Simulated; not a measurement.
# C₂H₇BSSi: single points with varied inputs, part 2 of 2

Gaussian basis; the settings change from run to run. The steps go on from the part before.

## 7. PBEsol/def2-mTZVPP

Options: a point charge of 0.50 e beside it, D4 dispersion.

File in.yaml:

```yaml
crystal:
  periodic: [false, false, false]
  atoms:
    - {symbol: Si, position_ang: [-1.607804, -0.924856, 0.483743]}
    - {symbol: B, position_ang: [0.088927, 0.039365, -0.043424]}
    - {symbol: C, position_ang: [1.158972, 0.761082, 0.861183]}
    - {symbol: S, position_ang: [2.122243, 1.197836, -0.630302]}
    - {symbol: C, position_ang: [0.750569, 0.306916, -1.445926]}
    - {symbol: H, position_ang: [-2.514684, 0.017557, 1.200838]}
    - {symbol: H, position_ang: [-2.349719, -1.494515, -0.674300]}
    - {symbol: H, position_ang: [-1.283477, -2.036607, 1.423516]}
    - {symbol: H, position_ang: [0.793042, 1.626415, 1.422559]}
    - {symbol: H, position_ang: [1.694797, 0.113934, 1.562555]}
    - {symbol: H, position_ang: [1.062306, -0.587225, -1.995251]}
    - {symbol: H, position_ang: [0.161729, 0.924999, -2.131292]}
basis:
  gaussian: {orbitals: def2-mTZVPP, point_charges: [{charge: 0.50, position_ang: [7.016, 0.552, 0.839]}]}
hamiltonian: {xc: {name: PBEsol}, dispersion: d4}
```

The run is started by

```sh
dft run in.yaml --threads 4 --pin off --events-out ev --progress --plain --max-ram 10444MiB
```

The log of the run:

```text
Functional definition: PBEsol
  name "PBEsol"
  cite "Perdew et al., Phys. Rev. Lett. 100, 136406 (2008) doi:10.1103/PhysRevLett.100.136406"
  cite "Perdew, Burke & Ernzerhof, Phys. Rev. Lett. 77, 3865 (1996) doi:10.1103/PhysRevLett.77.3865"
  parent pbesol
  exchange = pbesol_x
  correlation = pbesol_c
1440 factors; their error is unknown
mean field evaluation 1: about -21506.9578 eV, gradient 7.2e1 eV
mean field evaluation 2: about -21476.2797 eV, gradient 1.2e2 eV
mean field evaluation 4: about -21519.2741 eV, gradient 7.1e0 eV
mean field evaluation 8: about -21519.4252 eV, gradient 3.0e-1 eV
mean field evaluation 16: about -21519.3894 eV, gradient 1.7e-4 eV
mean field -21519.38940711 eV, -790.8229743454 hartree, gradient 5.1e-5 eV, S^2 0.000000; 0 other end points of the search recorded, 0 dependent functions left out
reference -21519.38945271 eV, -790.8229760211 hartree; 27, 27 occupied and 119, 119 virtual orbitals, 1440 factors
Total energy: -21519.48966636 eV, -790.8266588049 hartree
```

It took 8.6 s on 4 threads, shared host.

## 8. B2GP-PLYP/cc-pVDZ

This run has atoms shaken by 0.08 Å, the search for lower states set to off.

File in.yaml:

```yaml
crystal:
  periodic: [false, false, false]
  atoms:
    - {symbol: Si, position_ang: [-1.514583, -0.983417, 0.417058]}
    - {symbol: B, position_ang: [0.151578, -0.008445, 0.075621]}
    - {symbol: C, position_ang: [1.149986, 0.736003, 0.866366]}
    - {symbol: S, position_ang: [2.032879, 1.359155, -0.796627]}
    - {symbol: C, position_ang: [0.645048, 0.318522, -1.402629]}
    - {symbol: H, position_ang: [-2.546165, 0.033651, 1.117979]}
    - {symbol: H, position_ang: [-2.350601, -1.449233, -0.755324]}
    - {symbol: H, position_ang: [-1.292151, -1.990145, 1.413818]}
    - {symbol: H, position_ang: [0.848925, 1.593641, 1.341128]}
    - {symbol: H, position_ang: [1.704494, 0.043161, 1.567355]}
    - {symbol: H, position_ang: [0.911644, -0.511777, -1.949545]}
    - {symbol: H, position_ang: [0.010114, 0.884430, -1.928412]}
basis:
  gaussian: {orbitals: cc-pVDZ}
hamiltonian: {xc: {name: B2GP-PLYP}}
scf: {lower_state_search: off}
output: {forces: true}
```

Same command.

The log of the run (excerpt; [...] marks lines left out):

```text
Functional definition: B2GP-PLYP
  name "B2GP-PLYP"
  cite "Karton, Tarnopolsky, Lamère, Schatz & Martin, J. Phys. Chem. A 112, 12868 (2008) doi:10.1021/jp801805p"
  cite "Becke, Phys. Rev. A 38, 3098 (1988) doi:10.1103/PhysRevA.38.3098"
  cite "Lee, Yang & Parr, Phys. Rev. B 37, 785 (1988) doi:10.1103/PhysRevB.37.785"
[...]
1070 factors; integrals over basis functions are off by at most 9.1e-4 eV
[...]
mean field -21554.39433064 eV, -792.1093815579 hartree, gradient 6.8e-6 eV, S^2 0.000000; 0 other end points of the search recorded, 0 dependent functions left out
13 core orbitals not correlated: weight in the atoms' cores, before any rotation towards them, 1.000 or more for the frozen orbitals, at most 0.000 for the correlated occupied ones
reference -21554.39447138 eV, -792.1093867298 hartree; 14, 14 occupied and 86, 86 virtual orbitals, 1070 factors
[...]
Atom 3 at     2.032879     1.359155    -0.796627 Å, force     0.010063    -0.764047     1.650813 eV/Å
Atom 4 at     0.645048     0.318522    -1.402629 Å, force     1.607111    -0.290515     3.763707 eV/Å
Atom 5 at    -2.546165     0.033651     1.117979 Å, force     1.073310    -0.815207    -0.581797 eV/Å
Atom 6 at    -2.350601    -1.449233    -0.755324 Å, force     0.580067    -0.104454     0.178005 eV/Å
Atom 7 at    -1.292151    -1.990145     1.413818 Å, force     0.017145    -1.103003     0.661631 eV/Å
Atom 8 at     0.848925     1.593641     1.341128 Å, force    -0.985186     2.317158     1.844039 eV/Å
Atom 9 at     1.704494     0.043161     1.567355 Å, force     0.064662     0.839900    -0.536899 eV/Å
Atom 10 at     0.911644    -0.511777    -1.949545 Å, force     0.951317    -2.323338    -1.688242 eV/Å
Atom 11 at     0.010114     0.884430    -1.928412 Å, force    -3.059800     2.377773    -2.498985 eV/Å
Dipole moment:    -0.097620    -0.183029     0.080451 e Å
Checks for a lower state left out: starts, cluster_reference, orbital_swaps, neighbouring_geometries, increment
```

It took 27 s on 4 threads, shared host.

Largest force 4.611 eV/Å, dipole 1.07 D.

## 9. B97M-V/x2c-TZVPPall

This run has a grid of angular degree 23.

File in.yaml:

```yaml
crystal:
  periodic: [false, false, false]
  atoms:
    - {symbol: Si, position_ang: [-1.607804, -0.924856, 0.483743]}
    - {symbol: B, position_ang: [0.088927, 0.039365, -0.043424]}
    - {symbol: C, position_ang: [1.158972, 0.761082, 0.861183]}
    - {symbol: S, position_ang: [2.122243, 1.197836, -0.630302]}
    - {symbol: C, position_ang: [0.750569, 0.306916, -1.445926]}
    - {symbol: H, position_ang: [-2.514684, 0.017557, 1.200838]}
    - {symbol: H, position_ang: [-2.349719, -1.494515, -0.674300]}
    - {symbol: H, position_ang: [-1.283477, -2.036607, 1.423516]}
    - {symbol: H, position_ang: [0.793042, 1.626415, 1.422559]}
    - {symbol: H, position_ang: [1.694797, 0.113934, 1.562555]}
    - {symbol: H, position_ang: [1.062306, -0.587225, -1.995251]}
    - {symbol: H, position_ang: [0.161729, 0.924999, -2.131292]}
basis:
  gaussian: {orbitals: x2c-TZVPPall, final_grid: {core_spheres: 8, valence_spheres: 7, degree: 23}}
hamiltonian: {xc: {name: B97M-V}}
output: {forces: true}
```

The command is unchanged.

The log of the run (excerpt; [...] marks lines left out):

```text
Functional definition: B97M-V
  name "B97M-V"
  cite "Mardirossian & Head-Gordon, J. Chem. Phys. 142, 074111 (2015) doi:10.1063/1.4907719"
  cite "Becke, J. Chem. Phys. 107, 8554 (1997) doi:10.1063/1.475007"
  cite "Vydrov & Van Voorhis, J. Chem. Phys. 133, 244103 (2010) doi:10.1063/1.3521275"
  # Of w^i u^j: cxij and so on, Table III.
[...]
  gx(w, u) = cx00 + cx01*u + cx02*u^2 + (cx10 + cx11*u)*w
  gss(w, u) = css00 + css02*u^2 + css10*w + (css32*w^3 + css42*w^4)*u^2
  gos(w, u) = cos00 + cos01*u + cos03*u^3 + cos10*w + cos32*w^3*u^2
[...]
      + integral(e_c_pw_mod_opposite_spin*gos(b97_w_opposite, b97_u_opposite)) + vv10(b, c)
1537 factors; their error is unknown
[...]
mean field -21620.38164351 eV, -794.5343705781 hartree, gradient 6.2e-5 eV, S^2 0.000000; 0 other end points of the search recorded, 0 dependent functions left out
[...]
Atom 2 at     1.158972     0.761082     0.861183 Å, force    -0.078735    -0.035946     0.124247 eV/Å
Atom 3 at     2.122243     1.197836    -0.630302 Å, force    -0.004393    -0.002301     0.001554 eV/Å
Atom 4 at     0.750569     0.306916    -1.445926 Å, force    -0.112088    -0.072156    -0.066513 eV/Å
Atom 5 at    -2.514684     0.017557     1.200838 Å, force     0.014606    -0.046830    -0.014370 eV/Å
Atom 6 at    -2.349719    -1.494515    -0.674300 Å, force     0.006624     0.011115     0.065021 eV/Å
Atom 7 at    -1.283477    -2.036607     1.423516 Å, force    -0.033446     0.032516    -0.023316 eV/Å
Atom 8 at     0.793042     1.626415     1.422559 Å, force     0.079679    -0.165449    -0.081564 eV/Å
Atom 9 at     1.694797     0.113934     1.562555 Å, force    -0.100007     0.135786    -0.109566 eV/Å
Atom 10 at     1.062306    -0.587225    -1.995251 Å, force    -0.066798     0.171520     0.079095 eV/Å
Atom 11 at     0.161729     0.924999    -2.131292 Å, force     0.111896    -0.128402     0.105564 eV/Å
Dipole moment:    -0.115367    -0.066306     0.025230 e Å
```

Wall time 25 s (4 threads, shared host).

Largest force 0.201 eV/Å, dipole 0.65 D.

## 10. PBEsol/6-31++G**

This run has multiplicity 3, restricted open-shell orbitals, atoms shaken by 0.15 Å.

File in.yaml:

```yaml
crystal:
  periodic: [false, false, false]
  atoms:
    - {symbol: Si, position_ang: [-1.498045, -0.928380, 0.658407]}
    - {symbol: B, position_ang: [0.238799, 0.090598, -0.024077]}
    - {symbol: C, position_ang: [1.143871, 0.940112, 1.012063]}
    - {symbol: S, position_ang: [1.793854, 1.228282, -0.594217]}
    - {symbol: C, position_ang: [0.773042, 0.291437, -1.722880]}
    - {symbol: H, position_ang: [-2.562813, 0.170009, 1.291061]}
    - {symbol: H, position_ang: [-2.309282, -1.553162, -0.655515]}
    - {symbol: H, position_ang: [-1.168686, -1.965819, 1.493783]}
    - {symbol: H, position_ang: [0.653613, 1.663076, 1.698083]}
    - {symbol: H, position_ang: [1.542935, -0.117918, 1.479823]}
    - {symbol: H, position_ang: [1.075305, -0.832079, -1.852581]}
    - {symbol: H, position_ang: [0.053158, 0.760746, -2.027868]}
basis:
  gaussian: {orbitals: "6-31++G**"}
magnetization: {spin_polarized: false, initial_magnetization: 2}
hamiltonian: {xc: {name: PBEsol}}
```

The command is unchanged.

The log of the run:

```text
Functional definition: PBEsol
  name "PBEsol"
  cite "Perdew et al., Phys. Rev. Lett. 100, 136406 (2008) doi:10.1103/PhysRevLett.100.136406"
  cite "Perdew, Burke & Ernzerhof, Phys. Rev. Lett. 77, 3865 (1996) doi:10.1103/PhysRevLett.77.3865"
  parent pbesol
  exchange = pbesol_x
  correlation = pbesol_c
1471 factors; their error is unknown
mean field evaluation 1: about -21492.4456 eV, gradient 8.1e1 eV
mean field evaluation 2: about -21424.1717 eV, gradient 1.6e2 eV
mean field evaluation 4: about -21509.5686 eV, gradient 2.3e1 eV
mean field evaluation 8: about -21511.7963 eV, gradient 9.3e-1 eV
mean field evaluation 16: about -21511.7158 eV, gradient 8.7e-4 eV
mean field evaluation 32: about -21493.0764 eV, gradient 7.5e1 eV
mean field evaluation 64: about -21507.2646 eV, gradient 7.1e0 eV
mean field -21511.71575870 eV, -790.5409729677 hartree, gradient 2.3e-5 eV, S^2 2.000000; 3 other end points of the search recorded, 0 dependent functions left out
reference -21511.71586054 eV, -790.5409767100 hartree; 28, 26 occupied and 117, 119 virtual orbitals, 1471 factors
Total energy: -21511.71586054 eV, -790.5409767100 hartree
```

It took 35 s on 4 threads, shared host.

## 11. All runs side by side

```
               level  charge  multiplicity               geometry  functions  energy (eV)     time
  CAM-B3LYP/def2-SVP       0             3                relaxed        113   -21563.397     96 s
rPW86-PBE/def2-mTZVP       0             1                relaxed        122   -21602.171     16 s
  wB97X/ANO-RCC-VTZP      -1             2                relaxed        256   -21625.013  8.3 min
       SPW92/pcseg-2       0             1                relaxed        256   -21480.990     11 s
   wPBEh/aug-cc-pVDZ      -1             2                relaxed        186   -21609.213  2.6 min
  PBEsol/def2-mTZVPP       0             1  relaxed, point charge        146   -21519.490    8.6 s
   B2GP-PLYP/cc-pVDZ       0             1                 shaken        113   -21561.112     27 s
 B97M-V/x2c-TZVPPall       0             1                relaxed        275   -21620.382     25 s
    PBEsol/6-31++G**       0             3                 shaken        145   -21511.716     35 s
```

## 12. Summary of results

What follows sums up all 2 parts.

```
                                         quantity                        value
                                             runs                            9
                                         quickest    PBEsol/def2-mTZVPP, 8.6 s
                                          slowest  wB97X/ANO-RCC-VTZP, 8.3 min
spread of total energies, same state and geometry                     139.4 eV
                  dipole, same state and geometry               0.65 to 0.98 D
```

Run time spans a factor of 58, from PBEsol/def2-mTZVPP to wB97X/ANO-RCC-VTZP. The jobs differ in tasks and options as well as level. Total energies at one charge and spin differ by 139 eV between levels, so only differences within one level mean anything. Some of these runs are scalar-relativistic and others not, which shifts the totals of all-electron atoms past neon by eV; core potentials, where a basis has them, take the core out of the total altogether. At the PBE0-D4/def2-TZVP geometry and in the same state, runs without warnings or point charges leave forces up to 1.32 eV/Å (rPW86-PBE/def2-mTZVP), against 4.6 eV/Å where the atoms were moved. At that geometry and state the dipole changes by 51 % between the lowest and highest value.
